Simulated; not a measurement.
# H6Pb: one candidate of a structure search, part 2 of 2

Where does this trial cell of H6Pb go when cell and atoms are let free?

DFT PBE, scalar-relativistic, plane waves, PAW. Earlier steps stand in the parts before.

### 4 Final relaxation

The end of the coarse run is made exact in the group found at a tolerance of 0.06 Å and reduced to its primitive cell.

File input.yaml:

```yaml
crystal:
  lattice:
    - [4.757232753, 0.0, 0.0]
    - [0.0, 4.757232753, 0.0]
    - [0.0, 0.0, 4.757232753]
  atoms:
    - { symbol: H, position: [0.920897896, 0.5, 0.5] }
    - { symbol: H, position: [0.079102104, 0.5, 0.5] }
    - { symbol: H, position: [0.5, 0.5, 0.920897896] }
    - { symbol: H, position: [0.5, 0.5, 0.079102104] }
    - { symbol: H, position: [0.5, 0.079102104, 0.5] }
    - { symbol: H, position: [0.5, 0.920897896, 0.5] }
    - { symbol: Pb, position: [0.0, 0.0, 0.0] }
basis:
  ecutwfc: 420
kpoints:
  mp_grid: { grid: [8, 8, 8] }
hamiltonian:
  xc: pbe
scf:
  occupations: { method: gaussian, width: 0.1 }
output:
  forces: true
  stress: true
  eigenvalues: true
relax:
  adjacent_minimum: "off"
  f_tol: 0.01
  max_steps: 80
  cell: { stress_tol: 0.05 }
```

Command:

```bash
$ dft run input.yaml --threads 1 --pin off --max-ram 2048MiB --backend cpu --events-out ev --progress --plain --runs-dir out
```

The program printed:

```text
Warning: RAYON_NUM_THREADS=1 ignored (pool sized by the plan → 1); use --threads N
Engine: dft, x86_64-unknown-linux-gnu
Pseudopotentials: kind: paw
Pseudopotential: H, paw, valence charge 1, recommended cutoff 420 eV (normal), H.paw
Pseudopotential: Pb, paw, valence charge 14, recommended cutoff 420 eV (normal), Pb.paw
Functional definition: PBE
  parameter kappa = 0.804
  parameter beta = 0.06672455060314922
  exchange = pbe_x(kappa = kappa, mu = beta*pi^2/3)
  correlation = pbe_c(beta = beta)
Crystal: 7 atoms, lattice volume = 107.662 Å³
Basis set: ecut = 420 eV, 2103 PW (Γ), exchange–correlation on 64×64×64 points (8 copies of the dense FFT grid, shifted against one another)
Bands: 17, of which v1, the nominal top of the filled ones, is band 10 counted from 1 (9 counted from 0)
Symmetry: 48 space group operations
Space group: Pm-3m (ITA 221), of the structure as read, at distance tolerance 4.8e-5 Å
k-points: 35 of 512
Non-local potential: H, projectors of the file, l = 0: 2, l = 1: 1
Non-local potential: Pb, projectors of the file, l = 0: 2, l = 1: 2, l = 2: 2, l = 3: 2
PAW form: soft (Blöchl's): semilocal exchange-correlation on the pseudo side does not see the compensation charge
PAW one-centre angular grid: H, 110 points (default); XC on 64 Gauss nodes
PAW one-centre angular grid: Pb, 590 points (default); XC on 64 Gauss nodes
Initial density: superposition of atomic densities (neutral atoms: chi_scale 0, normalization atom), corrected by the library's trained network
Initial wavefunctions: pseudopotential atomic-orbital guess
Functional: x = pbe(κ = 0.804, μ = 0.2195149727645171), c = pbe(β = 0.06672455060314922)
SCF iter   1: F=—  HF=-11998.814335 eV  |F-HF|=—  |Δ(HF+E_count)|=         —  Δρ=4.99e-3  dr2=1.14e-1  ethr=1.77e-3  ⟨swp⟩=6.4  Hψ=3560  notcnv=0  defer=5
preconditioner: auto → Kerker (q_TF=auto, 2.061 Å⁻¹)  [metal: Δε(μ)=0.075 eV  Ē_g=10.139 eV  σ=0.100 eV  W_gap=0.40  n_scr=18 (ndim 8)  ℏωp=11.3 eV  f_vac=0.000  D(μ)=4.30/eV (n_scr^D=32)]
SCF iter   2: F=—  HF=-11998.800138 eV  |F-HF|=—  |Δ(HF+E_count)|=   1.42e-2  Δρ=3.92e-3  dr2=7.30e-2  ethr=5.70e-4  ⟨swp⟩=1.0  Hψ=875  notcnv=0  defer=7
SCF iter   3: F=—  HF=-11998.785422 eV  |F-HF|=—  |Δ(HF+E_count)|=   1.47e-2  Δρ=1.97e-3  dr2=1.99e-2  ethr=3.65e-4  ⟨swp⟩=2.1  Hψ=701  notcnv=0  defer=8
SCF iter   4: F=—  HF=-11998.783368 eV  |F-HF|=—  |Δ(HF+E_count)|=   2.05e-3  Δρ=5.05e-4  dr2=6.16e-4  ethr=9.93e-5  ⟨swp⟩=2.2  Hψ=954  notcnv=0  defer=17
SCF iter   5: F=—  HF=-11998.783958 eV  |F-HF|=—  |Δ(HF+E_count)|=   5.91e-4  Δρ=2.72e-4  dr2=1.19e-4  ethr=3.08e-6  ⟨swp⟩=2.3  Hψ=954  notcnv=0  defer=55
SCF iter   6: F=—  HF=-11998.784079 eV  |F-HF|=—  |Δ(HF+E_count)|=   1.21e-4  Δρ=8.74e-5  dr2=5.66e-6  ethr=5.95e-7  ⟨swp⟩=2.0  Hψ=894  notcnv=0  defer=55
SCF iter   7: F=—  HF=-11998.784080 eV  |F-HF|=—  |Δ(HF+E_count)|=   6.13e-7  Δρ=1.37e-5  dr2=1.78e-7  ethr=2.83e-8  ⟨swp⟩=2.0  Hψ=813  notcnv=0  defer=55
SCF iter   8: F=-11998.784080 eV  HF=-11998.784080 eV  |F-HF|=3.69e-8  |Δ(HF+E_count)|=   4.60e-7  Δρ=2.69e-6  dr2=5.87e-9  ethr=5.00e-10  ⟨swp⟩=10.8  Hψ=3054  notcnv=0
SCF 1 converged in 8 iterations: F = -11998.784080 eV  dr2 = 5.87e-9
relax step   1: F+E_penalty+E_count = -11998.78408048 eV  Δ(F+E_penalty+E_count) = +0.000e0 eV  max|allowed force component| = 5.792e-2 eV/Å  Δτ_max = 0.0000 Å  P = +0.222 GPa  Ω = 107.662 Å³  (8 SCF iters, dr2 threshold 1.00e-7 eV, accepted)
Crystal: 7 atoms, lattice volume = 109.621 Å³
Initial density: handed on by an earlier stage of this run
Initial wavefunctions: those handed on with the density
iter 1 solved again at ethr=3.91e-6 eV; its pass at ethr=3.10e-3 eV (dr2=7.83e-4 eV) is discarded
SCF iter   1: F=—  HF=-11998.785687 eV  |F-HF|=—  |Δ(HF+E_count)|=         —  Δρ=7.47e-4  dr2=7.46e-4  ethr=3.91e-6  ⟨swp⟩=2.8  Hψ=4046  notcnv=0
preconditioner: auto → LDOS  [metal: Δε(μ)=0.082 eV  Ē_g=10.148 eV  σ=0.100 eV  W_gap=0.44  n_scr=18 (ndim 8)  ℏωp=11.2 eV  f_vac=0.033  D(μ)=4.19/eV (n_scr^D=32)  β→1.0]
SCF iter   2: F=—  HF=-11998.785545 eV  |F-HF|=—  |Δ(HF+E_count)|=   1.42e-4  Δρ=1.58e-4  dr2=4.75e-5  ethr=3.73e-6  ⟨swp⟩=2.0  Hψ=700  notcnv=0
SCF iter   3: F=—  HF=-11998.785576 eV  |F-HF|=—  |Δ(HF+E_count)|=   3.11e-5  Δρ=5.35e-5  dr2=7.08e-6  ethr=2.38e-7  ⟨swp⟩=2.0  Hψ=769  notcnv=0
SCF iter   4: F=—  HF=-11998.785577 eV  |F-HF|=—  |Δ(HF+E_count)|=   7.50e-7  Δρ=3.50e-5  dr2=2.04e-6  ethr=3.54e-8  ⟨swp⟩=2.9  Hψ=968  notcnv=0
SCF iter   5: F=-11998.785576 eV  HF=-11998.785576 eV  |F-HF|=3.43e-7  |Δ(HF+E_count)|=   7.24e-7  Δρ=1.24e-5  dr2=2.05e-7  ethr=1.05e-9  ⟨swp⟩=4.8  Hψ=3190  notcnv=0
SCF 2 converged in 5 iterations: F = -11998.785576 eV  dr2 = 2.05e-7
relax step   2: F+E_penalty+E_count = -11998.78557638 eV  Δ(F+E_penalty+E_count) = -1.496e-3 eV  max|allowed force component| = 2.030e-3 eV/Å  Δτ_max = 0.0031 Å  P = +0.192 GPa  Ω = 109.621 Å³  energy of the carried Pulay correction = -1.583e-3 eV  (5 SCF iters, dr2 threshold 2.10e-7 eV, accepted)
Crystal: 7 atoms, lattice volume = 113.875 Å³
Basis set: ecut = 420 eV, 2205 PW (Γ), exchange–correlation on 64×64×64 points (8 copies of the dense FFT grid, shifted against one another)
iter 1 solved again at ethr=2.26e-5 eV; its pass at ethr=3.10e-3 eV (dr2=4.53e-3 eV) is discarded
SCF iter   1: F=—  HF=-11998.786224 eV  |F-HF|=—  |Δ(HF+E_count)|=         —  Δρ=1.82e-3  dr2=4.57e-3  ethr=2.26e-5  ⟨swp⟩=1.9  Hψ=4251  notcnv=0
preconditioner: auto → LDOS  [metal: Δε(μ)=0.075 eV  Ē_g=10.044 eV  σ=0.100 eV  W_gap=0.40  n_scr=18 (ndim 8)  ℏωp=11.0 eV  f_vac=0.043  D(μ)=4.37/eV (n_scr^D=32)  β→1.0]
SCF iter   2: F=—  HF=-11998.784717 eV  |F-HF|=—  |Δ(HF+E_count)|=   1.51e-3  Δρ=4.16e-4  dr2=3.31e-4  ethr=2.26e-5  ⟨swp⟩=2.0  Hψ=808  notcnv=0
SCF iter   3: F=—  HF=-11998.784963 eV  |F-HF|=—  |Δ(HF+E_count)|=   2.46e-4  Δρ=1.40e-4  dr2=5.40e-5  ethr=1.66e-6  ⟨swp⟩=2.0  Hψ=798  notcnv=0
SCF iter   4: F=—  HF=-11998.784968 eV  |F-HF|=—  |Δ(HF+E_count)|=   4.95e-6  Δρ=8.36e-5  dr2=1.30e-5  ethr=2.70e-7  ⟨swp⟩=3.0  Hψ=983  notcnv=0
SCF iter   5: F=—  HF=-11998.784965 eV  |F-HF|=—  |Δ(HF+E_count)|=   3.59e-6  Δρ=3.33e-5  dr2=1.33e-6  ethr=6.52e-8  ⟨swp⟩=2.0  Hψ=920  notcnv=0
SCF iter   6: F=-11998.784967 eV  HF=-11998.784967 eV  |F-HF|=1.93e-8  |Δ(HF+E_count)|=   2.69e-6  Δρ=3.61e-6  dr2=1.89e-8  ethr=4.60e-10  ⟨swp⟩=4.4  Hψ=3091  notcnv=0
SCF 3 converged in 6 iterations: F = -11998.784967 eV  dr2 = 1.89e-8
relax step   3: F+E_penalty+E_count = -11998.78496723 eV  Δ(F+E_penalty+E_count) = +6.091e-4 eV  max|allowed force component| = 1.695e-2 eV/Å  Δτ_max = 0.0050 Å  P = +0.037 GPa  Ω = 113.875 Å³  energy of the carried Pulay correction = -4.924e-3 eV  (6 SCF iters, dr2 threshold 9.20e-8 eV, accepted)
Crystal: 7 atoms, lattice volume = 114.166 Å³
iter 1 solved again at ethr=9.79e-7 eV; its pass at ethr=3.10e-3 eV (dr2=1.96e-4 eV) is discarded
SCF iter   1: F=—  HF=-11998.784612 eV  |F-HF|=—  |Δ(HF+E_count)|=         —  Δρ=4.80e-4  dr2=1.93e-4  ethr=9.79e-7  ⟨swp⟩=2.1  Hψ=3713  notcnv=0
preconditioner: auto → LDOS  [metal: Δε(μ)=0.075 eV  Ē_g=10.040 eV  σ=0.100 eV  W_gap=0.40  n_scr=18 (ndim 8)  ℏωp=11.0 eV  f_vac=0.034  D(μ)=4.38/eV (n_scr^D=32)  β→1.0]
SCF iter   2: F=—  HF=-11998.784512 eV  |F-HF|=—  |Δ(HF+E_count)|=   1.01e-4  Δρ=1.25e-4  dr2=1.69e-5  ethr=9.67e-7  ⟨swp⟩=2.0  Hψ=704  notcnv=0
SCF iter   3: F=—  HF=-11998.784536 eV  |F-HF|=—  |Δ(HF+E_count)|=   2.40e-5  Δρ=3.14e-5  dr2=2.87e-6  ethr=8.45e-8  ⟨swp⟩=2.0  Hψ=767  notcnv=0
SCF iter   4: F=—  HF=-11998.784535 eV  |F-HF|=—  |Δ(HF+E_count)|=   1.47e-7  Δρ=1.29e-5  dr2=3.57e-7  ethr=1.43e-8  ⟨swp⟩=2.0  Hψ=756  notcnv=0
SCF iter   5: F=—  HF=-11998.784536 eV  |F-HF|=—  |Δ(HF+E_count)|=   1.93e-7  Δρ=8.77e-6  dr2=6.37e-8  ethr=1.78e-9  ⟨swp⟩=2.0  Hψ=949  notcnv=0
SCF iter   6: F=-11998.784536 eV  HF=-11998.784536 eV  |F-HF|=4.53e-9  |Δ(HF+E_count)|=   1.07e-8  Δρ=1.09e-6  dr2=1.21e-9  ethr=8.98e-11  ⟨swp⟩=5.2  Hψ=2486  notcnv=0
SCF 4 converged in 6 iterations: F = -11998.784536 eV  dr2 = 1.21e-9
relax step   4: F+E_penalty+E_count = -11998.78453562 eV  Δ(F+E_penalty+E_count) = +4.316e-4 eV  max|allowed force component| = 7.432e-2 eV/Å  Δτ_max = 0.0010 Å  P = -0.071 GPa  Ω = 114.166 Å³  energy of the carried Pulay correction = -5.148e-3 eV  (6 SCF iters, dr2 threshold 1.80e-8 eV, rejected (line search))
Crystal: 7 atoms, lattice volume = 114.018 Å³
iter 1 solved again at ethr=5.00e-7 eV; its pass at ethr=3.10e-3 eV (dr2=1.00e-4 eV) is discarded
SCF iter   1: F=—  HF=-11998.784921 eV  |F-HF|=—  |Δ(HF+E_count)|=         —  Δρ=3.61e-4  dr2=1.00e-4  ethr=5.00e-7  ⟨swp⟩=2.2  Hψ=3480  notcnv=0
preconditioner: auto → LDOS  [metal: Δε(μ)=0.075 eV  Ē_g=10.064 eV  σ=0.100 eV  W_gap=0.40  n_scr=18 (ndim 8)  ℏωp=11.0 eV  f_vac=0.033  D(μ)=4.36/eV (n_scr^D=32)  β→1.0]
SCF iter   2: F=—  HF=-11998.784872 eV  |F-HF|=—  |Δ(HF+E_count)|=   4.87e-5  Δρ=9.51e-5  dr2=9.22e-6  ethr=5.00e-7  ⟨swp⟩=2.0  Hψ=685  notcnv=0
SCF iter   3: F=—  HF=-11998.784884 eV  |F-HF|=—  |Δ(HF+E_count)|=   1.22e-5  Δρ=2.45e-5  dr2=1.42e-6  ethr=4.61e-8  ⟨swp⟩=2.0  Hψ=761  notcnv=0
SCF iter   4: F=—  HF=-11998.784885 eV  |F-HF|=—  |Δ(HF+E_count)|=   1.78e-7  Δρ=1.65e-5  dr2=5.13e-7  ethr=7.11e-9  ⟨swp⟩=2.3  Hψ=915  notcnv=0
SCF iter   5: F=—  HF=-11998.784884 eV  |F-HF|=—  |Δ(HF+E_count)|=   2.01e-7  Δρ=6.65e-6  dr2=4.45e-8  ethr=2.56e-9  ⟨swp⟩=2.0  Hψ=920  notcnv=0
SCF iter   6: F=—  HF=-11998.784884 eV  |F-HF|=—  |Δ(HF+E_count)|=   1.14e-7  Δρ=6.87e-7  dr2=8.11e-10  ethr=2.23e-10  ⟨swp⟩=2.2  Hψ=837  notcnv=0
SCF iter   7: F=-11998.784884 eV  HF=-11998.784884 eV  |F-HF|=5.82e-11  |Δ(HF+E_count)|=  9.26e-10  Δρ=1.51e-7  dr2=2.53e-11  ethr=1.00e-12  ⟨swp⟩=3.6  Hψ=2314  notcnv=0
SCF 5 converged in 7 iterations: F = -11998.784884 eV  dr2 = 2.53e-11
relax step   5: F+E_penalty+E_count = -11998.78488443 eV  Δ(F+E_penalty+E_count) = +8.280e-5 eV  max|allowed force component| = 5.970e-5 eV/Å  Δτ_max = 0.0001 Å  P = +0.013 GPa  Ω = 114.018 Å³  energy of the carried Pulay correction = -5.034e-3 eV  (7 SCF iters, accepted)
Basis set: ecut = 420 eV, 2205 PW (Γ), exchange–correlation on 72×72×72 points (8 copies of the dense FFT grid, shifted against one another)
Initial wavefunctions: pseudopotential atomic-orbital guess (no wavefunctions were taken with the density)
iter 1 solved again at ethr=1.28e-7 eV; its pass at ethr=3.10e-3 eV (dr2=2.55e-5 eV) is discarded
SCF iter   1: F=—  HF=-11998.787708 eV  |F-HF|=—  |Δ(HF+E_count)|=         —  Δρ=2.82e-4  dr2=5.78e-6  ethr=1.28e-7  ⟨swp⟩=3.6  Hψ=5165  notcnv=0
preconditioner: auto → LDOS  [metal: Δε(μ)=0.075 eV  Ē_g=10.061 eV  σ=0.100 eV  W_gap=0.40  n_scr=18 (ndim 8)  ℏωp=11.0 eV  f_vac=0.031  D(μ)=4.36/eV (n_scr^D=32)  β→1.0]
SCF iter   2: F=—  HF=-11998.790645 eV  |F-HF|=—  |Δ(HF+E_count)|=   2.94e-3  Δρ=1.53e-5  dr2=1.98e-7  ethr=2.89e-8  ⟨swp⟩=2.1  Hψ=825  notcnv=0
SCF iter   3: F=—  HF=-11998.790643 eV  |F-HF|=—  |Δ(HF+E_count)|=   1.94e-6  Δρ=6.02e-6  dr2=5.29e-8  ethr=9.88e-10  ⟨swp⟩=2.0  Hψ=953  notcnv=0
SCF iter   4: F=—  HF=-11998.790643 eV  |F-HF|=—  |Δ(HF+E_count)|=   8.01e-9  Δρ=2.02e-6  dr2=9.26e-9  ethr=2.65e-10  ⟨swp⟩=2.2  Hψ=880  notcnv=0
SCF iter   5: F=—  HF=-11998.790643 eV  |F-HF|=—  |Δ(HF+E_count)|=  6.29e-10  Δρ=9.38e-7  dr2=3.00e-9  ethr=4.63e-11  ⟨swp⟩=2.6  Hψ=966  notcnv=0
SCF iter   6: F=—  HF=-11998.790643 eV  |F-HF|=—  |Δ(HF+E_count)|=   2.84e-9  Δρ=1.85e-7  dr2=9.00e-11  ethr=1.50e-11  ⟨swp⟩=2.2  Hψ=823  notcnv=0
SCF iter   7: F=-11998.790643 eV  HF=-11998.790643 eV  |F-HF|=7.28e-12  |Δ(HF+E_count)|=  1.27e-11  Δρ=2.54e-8  dr2=7.56e-13  ethr=1.00e-12  ⟨swp⟩=5.0  Hψ=2097  notcnv=0
SCF 6 converged in 7 iterations: F = -11998.790643 eV  dr2 = 7.56e-13
relax step   6: F+E_penalty+E_count = -11998.79064295 eV  Δ(F+E_penalty+E_count) = -5.759e-3 eV  max|allowed force component| = 3.100e-4 eV/Å  Δτ_max = 0.0000 Å  P = +0.048 GPa  Ω = 114.018 Å³  stress off target by 4.84e-2 GPa  SCF on the basis re-selected at this cell (its energy is not comparable with the rows above)  (7 SCF iters)
basis re-selected at this cell: Δ(F+E_penalty+E_count) = -5.759e-3 eV, ΔP = +0.035 GPa vs the last step (what re-selecting the basis moved, of the pressure what is left beyond the Pulay correction that the steps carried, after the strain that the cell walked since its last selection, with what the two solves' SCF thresholds leave and, on support functions, any second-order correction that the steps lacked; it is no measure of the basis error at this ecutwfc). The dense FFT grid was sized anew with the basis: this SCF ran on 36×36×36 points, the steps before it on 32×32×32, so part of this shift can come from that change (see relax.cell in the input reference). This SCF's stress stands 4.84e-2 GPa from its target on what of the cell is left free (relax.cell.stress_tol is 5.00e-2 GPa) and its largest allowed force component is 3.10e-4 eV/Å (relax.f_tol is 1.00e-2 eV/Å): within both
SCF converged after 7 iterations
Free energy (F): -11998.790643 eV
Harris-Foulkes:  -11998.790643 eV  (|F-HF|=7.28e-12)
Internal energy: -11998.768835 eV  (E = F + TS)
E sigma→0 (E₀):  -11998.779739 eV
Entropy (-TS):   -0.021808 eV (-3.115 meV/atom)
Fermi energy:    1.884725 eV
--- Per-component energies (eV) ---
  E_band       = -201.454174
  E_kinetic    = 367.367789
  E_local      = -1727.558223  (includes V_loc(G=0)·N_el)
  E_nonlocal   = 359.674406
  E_hartree    = 667.048861
  E_xc         = -271.183921
  E_vxc        = -197.006107  (∫ρ·V_xc dr)
  E_paw        = -10408.409757  (= ΣΔE_a)
  E_vpaw       = -338.022361  (= ΣTr[D̂ρ^β])
  E_aug_tail   = -0.007382  (compensation charges beyond the density's cutoff)
  E_ewald      = -985.700607
  E_smearing   = -0.021808  (= −TS)
  E_closure    = 0.000000  (closes the sum)
  Σ components = -11998.790643   (vs F -11998.790643, Δ=0.00e0)
--- Forces (eV/Å), atoms counted from 1 ---
  atom   1  H      0.00030997    -0.00000000    -0.00000000
  atom   2  H     -0.00030997     0.00000000     0.00000000
  atom   3  H      0.00000000     0.00000000     0.00030997
  atom   4  H     -0.00000000    -0.00000000    -0.00030997
  atom   5  H     -0.00000000    -0.00030997     0.00000000
  atom   6  H      0.00000000     0.00030997    -0.00000000
  atom   7  Pb     0.00000000     0.00000000     0.00000000
  max |Σ_I F_I| component: 1.72e-19 eV/Å
--- Stress (GPa, compression-positive) ---
        0.048433      -0.000000      -0.000000
       -0.000000       0.048433      -0.000000
        0.000000      -0.000000       0.048433
  P = ⅓ Tr σ = 0.0484 GPa (0.484 kbar)
--- Band table (eV; the first three rows and the last of 35) ---
  k-point 0: bands = ["-15.7568", "-15.7568", "-15.7544", "-15.7544", "-15.7544", "-7.7409", "-5.2178", "-5.2178", "-5.2010", "2.2007", "2.2007", "2.2007", "7.1166", "7.1166", "7.1166", "8.0598", "8.0598"]
  k-point 1: bands = ["-15.7567", "-15.7555", "-15.7547", "-15.7547", "-15.7544", "-7.6767", "-5.3273", "-5.2146", "-5.2005", "2.2072", "2.2668", "2.2668", "6.7449", "6.9364", "6.9364", "7.7333", "8.2453"]
  k-point 2: bands = ["-15.7565", "-15.7555", "-15.7555", "-15.7543", "-15.7525", "-7.4931", "-5.6342", "-5.2073", "-5.1814", "2.2155", "2.4446", "2.4446", "6.2436", "6.4587", "6.4587", "7.2044", "7.8859"]
  k-point 34: bands = ["-15.7597", "-15.7597", "-15.7597", "-15.7431", "-15.7431", "-6.3934", "-5.6026", "-5.6026", "-5.6026", "1.0132", "1.0132", "1.0132", "2.7984", "9.5721", "9.5721", "9.5721", "10.3840"]
--- Relaxed structure (5 steps of the walk, 4 accepted, 1 SCFs on fresh bases) ---
  F+E_penalty+E_count = -11998.79064295 eV   max|allowed force component| = 3.100e-4 eV/Å   (the final SCF, on the basis selected at the relaxed cell)
  cell:  # Å, volume = 114.0176 Å³
    - [4.849057497755147, 1.0592614694129795e-33, 1.6049416203226964e-34]
    - [1.1234591342258874e-33, 4.849057497755147, -9.62964972193618e-34]
    - [-9.950638046000717e-34, -9.62964972193618e-34, 4.849057497755147]
  atoms:
    - { symbol: H, position: [0.9225811703498427, 0.5, 0.5] }
    - { symbol: H, position: [0.07741882965015734, 0.5, 0.5] }
    - { symbol: H, position: [0.5, 0.5, 0.9225811703498427] }
    - { symbol: H, position: [0.5, 0.5, 0.07741882965015734] }
    - { symbol: H, position: [0.5, 0.07741882965015734, 0.5] }
    - { symbol: H, position: [0.5, 0.9225811703498427, 0.5] }
    - { symbol: Pb, position: [-7.895317073082888e-20, 3.8662635151694586e-20, -3.906961025855521e-20] }
```

Wall time 31 s (1 thread of Intel Xeon Platinum 8259CL at 2.50GHz (Skylake/Cascade Lake), shared host); peak memory 0.46 GiB.

Step by step:

| step | energy from step 1 (eV/cell) | largest force component (eV/Å) | pressure (GPa) | volume (Å³) |
| --- | --- | --- | --- | --- |
| 1 | 0.0000 | 0.0579 | 0.22 | 107.66 |
| 2 | -0.0015 | 0.0020 | 0.19 | 109.62 |
| 3 | -0.0009 | 0.0170 | 0.04 | 113.88 |
| 4 | -0.0005 | 0.0743 | -0.07 | 114.17 |
| 5 | -0.0008 | 0.0001 | 0.01 | 114.02 |
| 6 | -0.0066 | 0.0003 | 0.05 | 114.02 |

Step 1 is the start. Step 6 repeats the geometry before it on a plane-wave basis chosen anew for that cell, so its energy need not be comparable with the rows above. Step 4 was tried and not accepted.

|  | before | after | change |
| --- | --- | --- | --- |
| a (Å) | 4.757 | 4.849 | +1.9 % |
| b (Å) | 4.757 | 4.849 | +1.9 % |
| c (Å) | 4.757 | 4.849 | +1.9 % |
| volume (Å³/atom) | 15.38 | 16.29 | +5.9 % |
| shortest distance (Å) | 0.753 | 0.751 | -0.2 % |
| space group (0.01 Å) | Pm-3m | Pm-3m | same |

Forces and stress were held to the start's 48 operations: a distortion of lower symmetry was not tested.

### 5 Summary of results

The summary covers parts 1 to 2. Changes of volume or cell count from the first structure of part 1.

```
                                                              quantity                                                                      value
                                symmetry at the end (tolerance 0.05 Å)                                                space group Pm-3m (No. 221)
                                                     conventional cell  a = 4.849 Å, b = 4.849 Å, c = 4.849 Å, α = 90.00°, β = 90.00°, γ = 90.00°
                                                                volume                                                              16.29 Å³/atom
energy over the elements (uncorrected; H, N, O, F and Cl as molecules)                                                              +0.41 eV/atom
                                                       gap on the mesh                                                               none (metal)
```

The space group Pm-3m (No. 221) is kept, and the volume per atom grows by 57.3 % from the first guess. With a positive formation energy it can't be a ground state. No finished test with a distortion of lower symmetry is shown, so the end may be a saddle point. The runs treat Pb without spin-orbit coupling.
